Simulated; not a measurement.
# Cs2KMnF6: densities and their differences, part 3 of 3

Aim: see in Cs2KMnF6 how the density differs from that of free atoms, which states sit where, how charge passes between sublattices, how compression changes the bonding charge and how the functional moves the density. The geometry is as listed and is not relaxed.

DFT PBE, scalar-relativistic, plane waves, PAW. The steps go on from the part before.

### Step 8. The same cell with r2SCAN

File input.yaml:

```yaml
crystal:
  lattice:
    - [6.126, 0.0, 0.0]
    - [0.0, 6.126, 0.0]
    - [-3.063, -3.063, 4.4905]
  atoms:
    - { symbol: K, position: [0.5, 0.5, 0.0] }
    - { symbol: Cs, position: [0.75, 0.25, 0.5] }
    - { symbol: Cs, position: [0.25, 0.75, 0.5] }
    - { symbol: Mn, position: [0.0, 0.0, 0.0], spin: 3.09 }
    - { symbol: F, position: [0.218, 0.218, 0.436], spin: 0.08 }
    - { symbol: F, position: [0.782, 0.782, 0.564], spin: 0.08 }
    - { symbol: F, position: [0.21, 0.21, 0.0], spin: 0.03 }
    - { symbol: F, position: [0.79, 0.21, 0.0], spin: 0.03 }
    - { symbol: F, position: [0.79, 0.79, 0.0], spin: 0.03 }
    - { symbol: F, position: [0.21, 0.79, 0.0], spin: 0.03 }
magnetization:
  spin_polarized: true
basis:
  ecutwfc: 500
  fft_grid_basis: typed
kpoints:
  mp_grid: { grid: [6, 6, 6] }
hamiltonian:
  xc: r2scan
  pseudopotentials: { kind: paw }
scf:
  occupations: { method: gaussian, width: 0.05 }
output:
  forces: true
  stress: true
  eigenvalues: true
  bader: true
  write_density: true
  volumetric_format: npy
  populations: true
```

Run with:

```console
dft run input.yaml --threads 2 --pin off --max-ram 4096MiB --backend cpu --events-out ev --progress --plain --runs-dir out
```

The log of the run (excerpt; [...] marks lines left out):

```text
Warning: RAYON_NUM_THREADS=2 ignored (pool sized by the plan → 2); use --threads N
[...]
Pseudopotentials: kind: paw
Pseudopotential: K, paw, valence charge 9, recommended cutoff 500 eV (meta_gga), K.paw
Pseudopotential: Cs, paw, valence charge 9, recommended cutoff 500 eV (meta_gga), Cs.paw
Pseudopotential: Mn, paw, valence charge 15, recommended cutoff 500 eV (meta_gga), Mn.paw
[...]
  site symbol  charge [e]  shift [e]    m [muB]
     0      K      0.8813     0.0001     0.0071
     1     Cs      0.9173     0.0000     0.0032
     2     Cs      0.9173     0.0000     0.0032
     3     Mn      2.0138     0.0089     3.6213
     4      F     -0.8331     0.0008     0.0938
     5      F     -0.8331     0.0008     0.0938
     6      F     -0.7659     0.0018     0.0444
     7      F     -0.7659     0.0018     0.0444
     8      F     -0.7659     0.0018     0.0444
     9      F     -0.7659     0.0018     0.0444
  estimated error of the sums over rays = 2.6e-4 e
```

It took 3.1 min on 2 threads of Arm Neoverse N1, shared host; peak memory 1.2 GiB.

Density with r2SCAN less that of the base run, valid outside the PAW spheres.

The difference in a lattice plane of the grid's cell (edges 6.13 and 6.13 Å, at 0.000 of the third edge), which holds K and Mn and F.

Ten even steps from ' ' (-89.42 × 10⁻³ e/Å³) to '@' (31.56 × 10⁻³ e/Å³):
```
##++++****##############################****++++
##**++##%%%%%%######################%%%%%%##++**
****##@@@@%%%%%%##################%%%%%%@@@@##**
****##@@##==**@@%%##############%%@@**==##@@##**
######@@%%**%%@@##################@@%%**%%@@####
######%%%%@@%%######################%%@@%%%%####
################################################
################################################
######################**++**####################
######################==  ==####################
######################**++**####################
################################################
################################################
######%%%%@@%%######################%%@@%%%%####
######@@%%**%%@@##################@@%%**%%@@####
****##@@##==**@@%%##############%%@@**==##@@##**
****##@@@@%%%%%%##################%%%%%%@@@@##**
##**++##%%%%%%######################%%%%%%##++**
##++++****##############################****++++
%%####******##########################******####
```
Columns run along the first of these edges and rows up along the second, over one cell in 24 and 20 even steps from the bottom left corner. Atoms in the plane (fractional): K at (0.50, 0.50), Mn at (0.00, 0.00), F at (0.21, 0.21), F at (0.79, 0.21), F at (0.79, 0.79), F at (0.21, 0.79).

> How does the change of level move the electrons?

r2SCAN has more density at the edge of the F core regions (up to 0.03 e/Å³) and less at the edge of the Mn core regions (by 0.01 e/Å³). Bader charges are K +0.87, Cs +0.90, Mn +1.92 and F −0.81 to −0.74 e with PBE and K +0.88, Cs +0.92, Mn +2.01 and F −0.83 to −0.77 e with r2SCAN. The gap on the mesh is 0.33 eV with PBE and 0.90 eV with r2SCAN. The integrated |spin density| goes from 4.1 to 4.1 μB a cell.

### Step 9. Outcome

What follows sums up all 3 parts.

```
                         quantity                                                                         value
                  gap on the mesh                                                                       0.33 eV
                         pressure                                                                      10.0 GPa
                    Bader charges                               K +0.87, Cs +0.90, Mn +1.92, F -0.81 to -0.74 e
                           moment                                                                  4.00 μB/cell
      the top of the valence band                                                  Mn 3d (65 %) and F 2p (30 %)
the bottom of the conduction band                                                  Mn 3d (65 %) and F 2p (30 %)
                   at 90 % volume  21.9 GPa, gap 0.39 eV, Bader K +0.85, Cs +0.90, Mn +1.93, F -0.81 to -0.74 e
                      with r2SCAN                                 gap 0.90 eV, 7.3 GPa, 3.1 min against 2.1 min
```

F–Mn goes from 1.82 to 1.76 Å with the volume, and the deformation density at its midpoint from +0.03 to +0.02 e/Å³.

The gaps are Kohn-Sham values of a semilocal functional, not quasiparticle or optical gaps. Such gaps usually fall short of the measured ones.
